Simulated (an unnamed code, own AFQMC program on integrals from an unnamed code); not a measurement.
**WHO (doublet): AFQMC on the coupled-cluster ladder at distance W1–O2 = 1.491 Å, def2-SVP**

Aim: compute WHO (doublet) with auxiliary-field quantum Monte Carlo on the same integrals as coupled cluster, and set the energies side by side.

Method: def2-SVP, frozen cores; program: unnamed code, Gaussian basis, and an in-house AFQMC program on its integrals; all values are calculated.

To be run: PBE (unrestricted); CCSD(T) on UHF; CCSDT(Q) on UHF; r2SCAN (unrestricted); PBE0 (unrestricted); B3LYP (unrestricted); wB97M-V (unrestricted); B2PLYP (unrestricted); Phaseless AFQMC, CISD trial on UHF; Phaseless AFQMC, single-determinant trial on UHF; Free-projection AFQMC, CISD trial on UHF; CCSD(T) on ROHF; CCSDT(Q) on ROHF; Phaseless AFQMC, CISD trial on ROHF; Phaseless AFQMC, single-determinant trial on ROHF; Free-projection AFQMC, CISD trial on ROHF.

19 further runs of the same task are left out: 4 for a known fault of the program, 15 that didn't finish.

## Step 1: What is computed

The geometry derives from a PBE0/def2-TZVP stationary point (not a proven minimum). One bond is set to the value named and the two fragments are kept rigid. No spin-orbit coupling is included. Elements past krypton take def2 core potentials.

3 atoms, charge 0, spin multiplicity 2.

Atoms are counted from 1 here; the program's logs count them from 0.

Bond lengths: W1–O2 1.491 Å, W1–H3 2.116 Å, O2–H3 0.969 Å. Angles: O2–W1–H3 24.1°, W1–O2–H3 117.1°, W1–H3–O2 38.9°.

## Step 2: PBE (unrestricted)

Contents of in.yaml:

```yaml
crystal:
  periodic: [false, false, false]
  atoms:
    - {symbol: W, position_ang: [0.000000, 0.003829, 0.128483]}
    - {symbol: O, position_ang: [0.000000, -0.090757, -1.359514]}
    - {symbol: H, position_ang: [0.000000, 0.742244, -1.854195]}
basis:
  gaussian: {orbitals: def2-SVP}
magnetization: {spin_polarized: true, initial_magnetization: 1}
hamiltonian: {xc: {name: PBE}}
output: {orbitals: {seedname: orbitals}}
```

Launch:

```console
$ dft run in.yaml --threads 1 --pin off --events-out ev --progress --plain --max-ram 8192MiB --backend cpu
```

Standard output:

```text
Functional definition: PBE
  name "PBE"
  cite "Perdew, Burke & Ernzerhof, Phys. Rev. Lett. 77, 3865 (1996) doi:10.1103/PhysRevLett.77.3865"
  parent pbe
  parameter kappa = 0.804
  parameter beta = 0.06672455060314922
  exchange = pbe_x(kappa = kappa, mu = beta*pi^2/3)
  correlation = pbe_c(beta = beta)
508 factors; their error is unknown
mean field evaluation 1: about -3873.6741 eV, gradient 3.7e1 eV
mean field evaluation 2: about -3848.6264 eV, gradient 8.3e1 eV
mean field evaluation 4: about -3878.2339 eV, gradient 9.6e0 eV
mean field evaluation 8: about -3878.9814 eV, gradient 1.7e0 eV
mean field evaluation 16: about -3878.9952 eV, gradient 3.8e-2 eV
mean field evaluation 32: about -3878.9952 eV, gradient 5.4e-5 eV
mean field evaluation 64: about -3878.7098 eV, gradient 1.4e-2 eV
mean field evaluation 96: about -3878.7734 eV, gradient 5.7e-1 eV
mean field evaluation 128: about -3878.0708 eV, gradient 4.4e0 eV
mean field evaluation 160: about -3878.5335 eV, gradient 1.5e0 eV
mean field -3878.99519989 eV, -142.5504443186 hartree, gradient 9.5e-6 eV, S^2 1.495968; 10 other end points of the search recorded, 0 dependent functions left out
reference -3878.99523325 eV, -142.5504455447 hartree; 12, 11 occupied and 39, 40 virtual orbitals, 508 factors
Total energy: -3878.99523325 eV, -142.5504455447 hartree
```

It took 14 s on 1 thread of AMD EPYC 7R13 (Zen 3), shared host; peak memory 0.74 GiB.

From the report: ⟨S²⟩ of the determinant 1.496 (pure doublet: 0.75). The determinant is far from a pure spin state, so its energy mixes those of several spin states (harmless only where they are near-degenerate, as at dissociation).

## Step 3: CCSD(T) on UHF

in.yaml: that of step 2 with these lines changed.

```diff
@@ -9,3 +9,2 @@
 magnetization: {spin_polarized: true, initial_magnetization: 1}
-hamiltonian: {xc: {name: PBE}}
-output: {orbitals: {seedname: orbitals}}
+correlation: {method: ccsd_t, electrons: outside_noble_gas, hamiltonian_folder: ham}
```

Launch:

```console
$ dft run in.yaml --threads 1 --pin off --events-out ev --progress --plain --max-ram 24576MiB --backend cuda --devices 0, --max-vram 18GiB
```

Standard output, cut to the lines that bear on the results:

```text
Functional definition: HF
  name "HF"
  cite "Fock, Z. Phys. 61, 126 (1930) doi:10.1007/BF01340294"
  parent pbe
[...]
496 factors; integrals over basis functions are off by at most 1.5e-3 eV
[...]
mean field -3851.08368948 eV, -141.5247152300 hartree, gradient 1.9e-8 eV, S^2 1.828278; 28 other end points of the search recorded, 0 dependent functions left out
determinant -3851.08368948 eV, -141.5247152300 hartree, with singles and doubles -3859.77274992 eV, -141.8440323114 hartree
determinant -3851.05425765 eV, -141.5236336303 hartree, with singles and doubles -3859.80270236 eV, -141.8451330435 hartree
determinant -3851.04582586 eV, -141.5233237678 hartree, with singles and doubles -3859.79273004 eV, -141.8447665674 hartree
determinant -3850.94123688 eV, -141.5194801937 hartree, with singles and doubles -3859.65660405 eV, -141.8397640297 hartree
[...]
determinant -3850.77416239 eV, -141.5133403194 hartree, with singles and doubles -3859.52851421 eV, -141.8350568148 hartree
determinant -3850.73653827 eV, -141.5119576586 hartree, with singles and doubles -3859.58873441 eV, -141.8372698663 hartree
determinant -3850.67229640 eV, -141.5095968133 hartree, with singles and doubles -3859.62324699 eV, -141.8385381801 hartree
5 core orbitals not correlated: weight in the atoms' cores, before any rotation towards them, 0.911 or more for the frozen orbitals, at most 0.069 for the correlated occupied ones
reference -3851.05425765 eV, -141.5236336303 hartree; 7, 6 occupied and 39, 40 virtual orbitals, 496 factors
second order -8.47038110 eV of doubles, -0.00000000 eV of singles
cycle   1  -8.80316024 eV  change    4.0e-6 eV  update   5.9e-6
perturbative correction -0.38316989 eV, -0.0140812337 hartree
WARN: the results are in doubt because among natural orbitals the method converges to other amplitudes
Total energy: -3860.24058778 eV, -141.8612250360 hartree
In doubt: among natural orbitals the method converges to other amplitudes
```

Run time: 16 s. Hardware: 1 × NVIDIA H100 80GB HBM3 with 1 thread of AMD EPYC 7R13 (Zen 3), shared host; peak host memory 0.8 GiB.

From the report: ⟨S²⟩ of the determinant 1.624 (pure doublet: 0.75); correlation -9.1863 eV; T1 0.028; largest double amplitude 0.12. The determinant is far from a pure spin state, so its energy mixes those of several spin states (harmless only where they are near-degenerate, as at dissociation). Mind the lines of doubt at the end of the log.

This run also writes the integrals to the folder ham.

## Step 4: CCSDT(Q) on UHF

in.yaml: that of step 3 with these lines changed.

```diff
@@ -9,2 +9,2 @@
 magnetization: {spin_polarized: true, initial_magnetization: 1}
-correlation: {method: ccsd_t, electrons: outside_noble_gas, hamiltonian_folder: ham}
+correlation: {method: ccsdt_q, electrons: outside_noble_gas}
```

Launched as before.

Standard output, cut to the lines that bear on the results:

```text
Functional definition: HF
  name "HF"
  cite "Fock, Z. Phys. 61, 126 (1930) doi:10.1007/BF01340294"
  parent pbe
[...]
927 factors; integrals over basis functions are off by at most 2.0e-7 eV
[...]
mean field -3851.08383846 eV, -141.5247207049 hartree, gradient 2.2e-8 eV, S^2 1.828286; 27 other end points of the search recorded, 0 dependent functions left out
determinant -3851.08383846 eV, -141.5247207049 hartree, with singles and doubles -3859.77290864 eV, -141.8440381444 hartree
determinant -3851.05440374 eV, -141.5236389990 hartree, with singles and doubles -3859.80286146 eV, -141.8451388904 hartree
determinant -3851.04597191 eV, -141.5233291351 hartree, with singles and doubles -3859.79288808 eV, -141.8447723753 hartree
determinant -3850.94138477 eV, -141.5194856285 hartree, with singles and doubles -3859.65676458 eV, -141.8397699290 hartree
[...]
determinant -3850.73668298 eV, -141.5119629764 hartree, with singles and doubles -3859.58892629 eV, -141.8372769177 hartree
determinant -3850.67243737 eV, -141.5096019938 hartree, with singles and doubles -3859.62341083 eV, -141.8385442013 hartree
5 core orbitals not correlated: weight in the atoms' cores, before any rotation towards them, 0.911 or more for the frozen orbitals, at most 0.069 for the correlated occupied ones
reference -3851.05440374 eV, -141.5236389990 hartree; 7, 6 occupied and 39, 40 virtual orbitals, 927 factors
second order -8.47042992 eV of doubles, -0.00000000 eV of singles
cycle   1  -8.28878283 eV  change    1.8e-1 eV  update   1.2e-1
[...]
cycle  57  -9.38774683 eV  change   -4.1e-7 eV  update   2.7e-7
perturbative correction -0.09839863 eV, -0.0036160829 hartree
WARN: the results are in doubt because among natural orbitals the method converges to other amplitudes
Total energy: -3860.54054920 eV, -141.8722484147 hartree
In doubt: among natural orbitals the method converges to other amplitudes
```

It took 18 s on 1 × NVIDIA H100 80GB HBM3 with 1 thread of AMD EPYC 7R13 (Zen 3), shared host; peak host memory 0.86 GiB.

From the report: ⟨S²⟩ of the determinant 1.624 (pure doublet: 0.75); correlation -9.4861 eV; T1 0.075; largest double amplitude 0.38. The determinant is far from a pure spin state, so its energy mixes those of several spin states (harmless only where they are near-degenerate, as at dissociation). Mind the lines of doubt at the end of the log.

## Step 5: r2SCAN (unrestricted)

in.yaml: that of step 4 with these lines changed.

```diff
@@ -9,2 +9,2 @@
 magnetization: {spin_polarized: true, initial_magnetization: 1}
-correlation: {method: ccsdt_q, electrons: outside_noble_gas}
+hamiltonian: {xc: {name: r2SCAN}}
```

Launch:

```console
$ dft run in.yaml --threads 1 --pin off --events-out ev --progress --plain --max-ram 8192MiB --backend cpu
```

Standard output, cut to the lines that bear on the results:

```text
Functional definition: r2SCAN
  name "r2SCAN"
  cite "Furness, Kaplan, Ning, Perdew & Sun, J. Phys. Chem. Lett. 11, 8208 (2020) doi:10.1021/acs.jpclett.0c02405"
  cite "Furness, Kaplan, Ning, Perdew & Sun, J. Phys. Chem. Lett. 11, 9248 (2020) doi:10.1021/acs.jpclett.0c03077"
  parent r2scan
[...]
508 factors; their error is unknown
[...]
mean field -3879.91162483 eV, -142.5841223140 hartree, gradient 9.8e-6 eV, S^2 1.600064; 14 other end points of the search recorded, 0 dependent functions left out
reference -3879.91164392 eV, -142.5841230154 hartree; 12, 11 occupied and 39, 40 virtual orbitals, 508 factors
Total energy: -3879.91164392 eV, -142.5841230154 hartree
```

Run time: 30 s. Hardware: 1 thread of AMD EPYC 7R13 (Zen 3), shared host; peak memory 0.74 GiB.

From the report: ⟨S²⟩ of the determinant 1.600 (pure doublet: 0.75). The determinant is far from a pure spin state, so its energy mixes those of several spin states (harmless only where they are near-degenerate, as at dissociation).

## Step 6: PBE0 (unrestricted)

in.yaml: that of step 5 with these lines changed.

```diff
@@ -9,2 +9,3 @@
 magnetization: {spin_polarized: true, initial_magnetization: 1}
-hamiltonian: {xc: {name: r2SCAN}}
+hamiltonian: {xc: {name: PBE0}}
+output: {orbitals: {seedname: orbitals}}
```

Same command.

Standard output, cut to the lines that bear on the results:

```text
Functional definition: PBE0
  name "PBE0"
  cite "Adamo & Barone, J. Chem. Phys. 110, 6158 (1999) doi:10.1063/1.478522"
  cite "Perdew, Burke & Ernzerhof, Phys. Rev. Lett. 77, 3865 (1996) doi:10.1103/PhysRevLett.77.3865"
  parent pbe
[...]
496 factors; integrals over basis functions are off by at most 1.5e-3 eV
[...]
mean field -3877.52911513 eV, -142.4965666975 hartree, gradient 4.7e-6 eV, S^2 1.525241; 9 other end points of the search recorded, 0 dependent functions left out
reference -3877.52914020 eV, -142.4965676188 hartree; 12, 11 occupied and 39, 40 virtual orbitals, 496 factors
Total energy: -3877.52914020 eV, -142.4965676188 hartree
```

It took 9.5 s on 1 thread of AMD EPYC 7R13 (Zen 3), shared host; peak memory 1.5 GiB.

From the report: ⟨S²⟩ of the determinant 1.525 (pure doublet: 0.75). The determinant is far from a pure spin state, so its energy mixes those of several spin states (harmless only where they are near-degenerate, as at dissociation).

## Step 7: B3LYP (unrestricted)

in.yaml: that of step 6 with these lines changed.

```diff
@@ -9,3 +9,2 @@
 magnetization: {spin_polarized: true, initial_magnetization: 1}
-hamiltonian: {xc: {name: PBE0}}
-output: {orbitals: {seedname: orbitals}}
+hamiltonian: {xc: {name: B3LYP}}
```

Launched as before.

Standard output, cut to the lines that bear on the results:

```text
Functional definition: B3LYP
  name "B3LYP"
  cite "Stephens, Devlin, Chabalowski & Frisch, J. Phys. Chem. 98, 11623 (1994) doi:10.1021/j100096a001"
  cite "Becke, Phys. Rev. A 38, 3098 (1988) doi:10.1103/PhysRevA.38.3098"
  cite "Lee, Yang & Parr, Phys. Rev. B 37, 785 (1988) doi:10.1103/PhysRevB.37.785"
  cite "Vosko, Wilk & Nusair, Can. J. Phys. 58, 1200 (1980) doi:10.1139/p80-159"
[...]
496 factors; integrals over basis functions are off by at most 1.5e-3 eV
[...]
mean field -3880.72901315 eV, -142.6141607808 hartree, gradient 7.4e-6 eV, S^2 1.475240; 9 other end points of the search recorded, 0 dependent functions left out
reference -3880.72919422 eV, -142.6141674348 hartree; 12, 11 occupied and 39, 40 virtual orbitals, 496 factors
Total energy: -3880.72919422 eV, -142.6141674348 hartree
```

Run time: 9 s. Hardware: 1 thread of AMD EPYC 7R13 (Zen 3), shared host; peak memory 1.5 GiB.

From the report: ⟨S²⟩ of the determinant 1.475 (pure doublet: 0.75). The determinant is far from a pure spin state, so its energy mixes those of several spin states (harmless only where they are near-degenerate, as at dissociation).

## Step 8: wB97M-V (unrestricted)

in.yaml: that of step 7 with these lines changed.

```diff
@@ -9,2 +9,3 @@
 magnetization: {spin_polarized: true, initial_magnetization: 1}
-hamiltonian: {xc: {name: B3LYP}}
+hamiltonian: {xc: {name: wB97M-V}}
+output: {orbitals: {seedname: orbitals}}
```

Same command.

Standard output, cut to the lines that bear on the results:

```text
Functional definition: wB97M-V
  name "wB97M-V"
  cite "Mardirossian & Head-Gordon, J. Chem. Phys. 144, 214110 (2016) doi:10.1063/1.4952647"
  cite "Becke, J. Chem. Phys. 107, 8554 (1997) doi:10.1063/1.475007"
  cite "Vydrov & Van Voorhis, J. Chem. Phys. 133, 244103 (2010) doi:10.1063/1.3521275"
  # Of w^i u^j: cxij and so on, Table III.
[...]
  gx(w, u) = 1 - cx + cx01*u + cx10*w
  gss(w, u) = css00 + css04*u^4 + css10*w + css20*w^2 + css43*w^4*u^3
  gos(w, u) = cos00 + cos10*w + (cos20 + cos21*u)*w^2 + (cos60 + cos61*u)*w^6
[...]
      + integral(e_c_pw_mod_opposite_spin*gos(b97_w_opposite, b97_u_opposite)) + vv10(b, c)
496 factors; integrals over basis functions are off by at most 1.5e-3 eV
117 factors; integrals over basis functions are off by at most 7.7e-4 eV
[...]
mean field -3876.73815886 eV, -142.4674995905 hartree, gradient 7.1e-6 eV, S^2 1.454411; 9 other end points of the search recorded, 0 dependent functions left out
reference -3876.73819696 eV, -142.4675009909 hartree; 12, 11 occupied and 39, 40 virtual orbitals, 496 factors
Total energy: -3876.73819696 eV, -142.4675009909 hartree
```

Run time: 32 s. Hardware: 1 thread of AMD EPYC 7R13 (Zen 3), shared host; peak memory 1.5 GiB.

From the report: ⟨S²⟩ of the determinant 1.454 (pure doublet: 0.75). The determinant is far from a pure spin state, so its energy mixes those of several spin states (harmless only where they are near-degenerate, as at dissociation).

## Step 9: B2PLYP (unrestricted)

in.yaml: that of step 8 with these lines changed.

```diff
@@ -9,3 +9,3 @@
 magnetization: {spin_polarized: true, initial_magnetization: 1}
-hamiltonian: {xc: {name: wB97M-V}}
-output: {orbitals: {seedname: orbitals}}
+hamiltonian: {xc: {name: B2PLYP}}
+correlation: {electrons: outside_noble_gas}
```

The command is unchanged.

Standard output, cut to the lines that bear on the results:

```text
Functional definition: B2PLYP
  name "B2PLYP"
  cite "Grimme, J. Chem. Phys. 124, 034108 (2006) doi:10.1063/1.2148954"
  cite "Becke, Phys. Rev. A 38, 3098 (1988) doi:10.1103/PhysRevA.38.3098"
  cite "Lee, Yang & Parr, Phys. Rev. B 37, 785 (1988) doi:10.1103/PhysRevB.37.785"
[...]
496 factors; integrals over basis functions are off by at most 1.5e-3 eV
[...]
mean field -3869.59665697 eV, -142.2050542369 hartree, gradient 2.5e-6 eV, S^2 1.536781; 11 other end points of the search recorded, 0 dependent functions left out
5 core orbitals not correlated: weight in the atoms' cores, before any rotation towards them, 0.931 or more for the frozen orbitals, at most 0.050 for the correlated occupied ones
reference -3869.59677036 eV, -142.2050584038 hartree; 7, 6 occupied and 39, 40 virtual orbitals, 496 factors
second order -10.67878465 eV of doubles, -0.00000000 eV of singles
Total energy: -3872.48004222 eV, -142.3110166902 hartree
```

It took 13 s on 1 thread of AMD EPYC 7R13 (Zen 3), shared host; peak memory 1.5 GiB.

From the report: ⟨S²⟩ of the determinant 1.537 (pure doublet: 0.75). The determinant is far from a pure spin state, so its energy mixes those of several spin states (harmless only where they are near-degenerate, as at dissociation).

## Step 10: Phaseless AFQMC, CISD trial on UHF

It reads the integrals that the CCSD(T) run on this determinant wrote.

Launch:

```console
$ afqmc ham --method phaseless --trial cisd --walkers 4000 --populations 20 --least-time 60 --time-step 0.005 --steps-per-block 50 --equilibration-blocks 40 --max-blocks 4000 --target-error 0.00021 --factor-cut 1e-05 --start spin_pure --seed 2924 --release-times 0.24,0.6,1.2,1.8,2.6 --release-step 0.04 --release-every 3 --taylor-order 6
```

Standard output:

```text
orbitals 46  electrons 7 6  factors 390 of 496
reference energy -141.52363363 Eh
CCSD correlation -0.32351024 Eh in 28 cycles, weight of the determinant in the CISD state 0.8103
energy of the start -141.860536 Eh
 block  time / (1/Eh)  mean weight  energy / Eh
     1     0.250  0.9993  -141.846013
     2     0.500  0.9999  -141.847048
     3     0.750  0.9995  -141.847943
     4     1.000  0.9997  -141.849975
     5     1.250  1.0001  -141.851271
     6     1.500  1.0001  -141.851527
     7     1.750  0.9997  -141.852234
     8     2.000  1.0001  -141.851343
     9     2.250  0.9997  -141.853196
    10     2.500  0.9999  -141.852391
    11     2.750  1.0003  -141.853005
    13     3.250  0.9998  -141.853303
    15     3.750  1.0002  -141.854200
    17     4.250  0.9998  -141.854369
    19     4.750  1.0000  -141.854318
    21     5.250  1.0002  -141.854086
    23     5.750  1.0003  -141.854385
    25     6.250  0.9999  -141.854147
    27     6.750  0.9998  -141.856235
    29     7.250  1.0002  -141.854350
    31     7.750  0.9999  -141.854028
    33     8.250  1.0001  -141.854267
    35     8.750  1.0000  -141.852864
    37     9.250  0.9997  -141.853291
    39     9.750  0.9997  -141.856297
    41    10.250  1.0003  -141.854926
    43    10.750  0.9999  -141.856214
    45    11.250  0.9999  -141.854746
    47    11.750  0.9997  -141.854886
    49    12.250  1.0003  -141.855867
    51    12.750  1.0001  -141.854803
    53    13.250  0.9994  -141.854963
    55    13.750  0.9999  -141.855189
    57    14.250  1.0001  -141.853930
    59    14.750  0.9998  -141.854415
    61    15.250  0.9997  -141.853711
    63    15.750  1.0001  -141.855765
    65    16.250  1.0002  -141.853678
    67    16.750  1.0001  -141.854610
    69    17.250  0.9993  -141.854644
    71    17.750  0.9994  -141.855165
    73    18.250  0.9999  -141.855723
    75    18.750  1.0001  -141.853565
    77    19.250  0.9998  -141.855042
    79    19.750  1.0001  -141.853767
    81    20.250  1.0000  -141.854169
    83    20.750  0.9997  -141.853511
    85    21.250  1.0003  -141.854042
    87    21.750  1.0001  -141.853518
    89    22.250  0.9997  -141.854979
    91    22.750  1.0002  -141.852694
    93    23.250  0.9998  -141.853413
    95    23.750  0.9996  -141.853776
    97    24.250  1.0002  -141.854592
    99    24.750  0.9997  -141.853840
error from the spread of 20 populations
released: time / (1/Eh)  energy / Eh  error  mean overlap
  0.24  -141.854345  0.000208  1.0006
  0.60  -141.854649  0.000157  1.0006
  1.20  -141.855277  0.000167  0.9898
  1.80  -141.854780  0.000294  0.9858
  2.60  -141.854916  0.000417  0.9842
energy -141.854508 +/- 0.000175 Eh
```

Hardware: 1 × NVIDIA H100 80GB HBM3 with 2 threads of AMD EPYC 7R13 (Zen 3), shared host.

Energy -3860.0578 ± 0.0048 eV. Caveats: constraint bias not in the error; other amplitudes.

(Part 1 of 2 ends here.)
